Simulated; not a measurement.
# BaTiO3 (P4mm): band structure

Does BaTiO3 (P4mm) have a gap, and where are its band edges? The task is a band structure, for BaTiO3 (P4mm).

The COD entry's cell or inner coordinates are ideal or old and differ from later refinements, so a difference from it is no clean test against experiment.

Program: an electronic-structure code through its Python package. Level of theory: DFT PBE, plane waves, PAW. These are calculated values, not measurements.

**1. Starting point**

The structure is tetragonal, space group P4mm (No. 99). The conventional cell has a = 4.000 Å, b = 4.000 Å, c = 4.018 Å, α = 90.00°, β = 90.00°, γ = 90.00°. Ba (site symmetry 4mm) is surrounded by 12 O at 2.79 to 2.88 Å. Ti (site symmetry 4mm) is surrounded by 6 O at 1.89 to 2.13 Å. Around O (site symmetry 4mm) lie 2 Ti at 1.89 to 2.13 Å. O (site symmetry 2mm) has 2 Ti at 2.00 Å and 4 Ba at 2.79 to 2.88 Å as nearest neighbours.

batio3.vasp, read by the script:

```text
BaTiO3
1.0
   3.99980000    0.00000000    0.00000000
   0.00000000    3.99980000    0.00000000
   0.00000000    0.00000000    4.01800000
Ba Ti O
1 1 3
Direct
   0.00000000    0.00000000    0.00000000
   0.50000000    0.50000000    0.49000000
   0.50000000    0.50000000    0.01900000
   0.50000000    0.00000000    0.51700000
   0.00000000    0.50000000    0.51700000
```

**2. The script**

The input, bands.py:

```python
"""Bands of BaTiO3 along a path through the zone."""

from collections import Counter
import json
import warnings

import dft as az
from ase.io import read
import matplotlib.pyplot as plt
import numpy as np


def main() -> None:
    warnings.simplefilter("ignore", az.DeckWarning)

    atoms = read("batio3.vasp", format="vasp")
    batio3 = az.Crystal.from_ase(atoms)

    # vertices of the path, as fractions of the reciprocal vectors
    path = [
        ("G", (0.0, 0.0, 0.0)),
        ("X", (0.0, 0.5, 0.0)),
        ("M", (0.5, 0.5, 0.0)),
        ("G", (0.0, 0.0, 0.0)),
        ("Z", (0.0, 0.0, 0.5)),
        ("R", (0.0, 0.5, 0.5)),
        ("A", (0.5, 0.5, 0.5)),
        ("Z", (0.0, 0.0, 0.5)),
    ]
    calculation = (
        batio3.calculation()
        .kpoints(6, 6, 6)
        .occupations("Fixed")
        .band_structure([point for _, point in path], intervals=4)
        .scf(extra_bands=10)
    )
    out = calculation.run(events_out="events.ndjson")
    summary = out.report
    with open("events.ndjson") as stream:
        kinds = Counter(json.loads(line)["event"] for line in stream)
    print("events:", {kind: kinds[kind] for kind in ("scf_iter", "scf_done", "notice", "finished")})

    for key in ("converged", "n_iterations", "n_electrons", "n_kpoints", "n_pw", "n_symmetry_ops", "free_energy_ev", "fermi_energy_ev"):
        print(f"{key:18s} {summary[key]}")

    bands = out.band_structure()
    fermi = bands.fermi_energy_ev
    print(f"zero of the bands: {fermi:.3f} eV, the Fermi level found on the SCF mesh")
    reciprocal = 2 * np.pi * np.linalg.inv(out.lattice.cell_ang).T
    steps = np.linalg.norm(np.diff(bands.kpoints_frac @ reciprocal, axis=0), axis=1)
    distance = np.concatenate([[0], np.cumsum(steps)])
    fig, ax = plt.subplots(figsize=(5, 4))
    for channel, colour in zip(bands.channels, ("C0", "C3")):
        ax.plot(distance, channel.eigenvalues_ev - fermi, colour, lw=1)
    ax.set_xticks(distance[::4], [label for label, _ in path])
    ax.set(ylim=(-8, 8), ylabel="E - E_F (eV)", xlim=(0, distance[-1]))
    ax.grid(axis="x")
    fig.savefig("bands.png", dpi=100)
    first = bands.channels[0].eigenvalues_ev - fermi
    near = np.argsort(np.abs(first.mean(axis=0)))[:4]
    for band in sorted(near):
        print(f"band {band + 1}: {first[:, band].min():.3f} to {first[:, band].max():.3f} eV")


if __name__ == "__main__":
    main()
```

**3. The input behind the calls**

The engine receives this input:

```yaml
crystal:
  lattice:
    - [3.9998, 0.0, 0.0]
    - [0.0, 3.9998, 0.0]
    - [0.0, 0.0, 4.018]
  atoms:
    - { symbol: Ba, position: [0.0, 0.0, 0.0] }
    - { symbol: Ti, position: [0.5, 0.5, 0.49] }
    - { symbol: O, position: [0.5, 0.5, 0.019] }
    - { symbol: O, position: [0.5, 0.0, 0.517] }
    - { symbol: O, position: [0.0, 0.5, 0.517] }
kpoints:
  mp_grid:
    grid: [6, 6, 6]
  band_path:
    path:
      - [0.0, 0.0, 0.0]
      - [0.0, 0.5, 0.0]
      - [0.5, 0.5, 0.0]
      - [0.0, 0.0, 0.0]
      - [0.0, 0.0, 0.5]
      - [0.0, 0.5, 0.5]
      - [0.5, 0.5, 0.5]
      - [0.0, 0.0, 0.5]
    npoints: 4
scf:
  n_extra_bands: 10
  occupations:
    method: fixed
```

**4. Launch**

Command:

```sh
python bands.py
```

Log:

```text
events: {'scf_iter': 6, 'scf_done': 1, 'notice': 2, 'finished': 1}
converged          True
n_iterations       6
n_electrons        40.0
n_kpoints          40
n_pw               1237
n_symmetry_ops     8
free_energy_ev     -10159.578205420477
fermi_energy_ev    10.302315555225565
zero of the bands: 10.302 eV, the Fermi level found on the SCF mesh
band 17: -2.428 to -1.153 eV
band 18: -1.892 to -0.084 eV
band 19: -1.101 to -0.084 eV
band 20: -0.907 to 0.000 eV
```

Run time: 15 s. Hardware: 1 thread of Arm Neoverse V1, shared host; peak memory 0.51 GiB.

**5. The run's own record**

The report of the run holds:

```tsv
item	value
SCF cycles in all	6
k-points solved	40
plane waves	1237
bands	30
valence electrons	40
free energy (eV)	-10159.57821
Fermi level (eV)	10.302
lowest empty less highest filled level on the mesh, by band count (eV)	1.836
```

**6. Bands along the path**

The run's results hold a band table, bands.tsv.

From bands.tsv, the levels nearest the gap at the path's corners, in eV from the valence-band top:

```
point  band 17  band 18  band 19  band 20  band 21  band 22  band 23  band 24
    Γ    -1.15    -0.27    -0.25    -0.25     1.84     2.05     2.05     4.03
    X    -1.81    -1.70    -0.90    -0.80     2.16     3.53     3.57     4.09
    M    -1.73    -0.93    -0.93    -0.05     3.59     3.59     3.99     4.75
    Γ    -1.15    -0.27    -0.25    -0.25     1.84     2.05     2.05     4.03
    Z    -1.90    -1.89    -0.66    -0.66     1.96     3.59     3.59     4.03
    R    -1.69    -0.87    -0.85    -0.13     3.56     3.61     3.97     4.87
    A    -2.35    -0.08    -0.08     0.00     4.21     4.21     4.21     6.64
    Z    -1.90    -1.89    -0.66    -0.66     1.96     3.59     3.59     4.03
```

Highest filled and lowest empty level along the path:

```
distance (1/Å)  highest filled (eV)  lowest empty (eV)
          0.00                -0.25               1.84
          0.79                -0.80               2.16
          1.57                -0.05               3.59
          2.68                -0.25               1.84
          3.46                -0.66               1.96
          4.25                -0.13               3.56
          5.03                 0.00               4.21
          6.15                -0.66               1.96
```

**7. Results**

| quantity | value |
| --- | --- |
| free energy | -10159.5782 eV (-2031.9156 eV/atom) |
| gap on the path | 1.84 eV, indirect |
| valence top / conduction bottom | at A / at Γ |

**Reading.** Along this path the gap is 1.84 eV and indirect, from the valence top at A to the conduction bottom at Γ. Spin-orbit coupling is missing; it shifts edges that sit on the heavy atoms' p or d states. No spin polarisation was allowed. The zero of the levels is a convention of the potentials, so an absolute Fermi energy is no work function. Of the deposited cell: the entry's cell lengths or inner coordinates differ somewhat from later room-temperature determinations. No functional is typed, so the default, PBE, holds. Levels are Kohn-Sham eigenvalues on this mesh, without spin-orbit coupling.
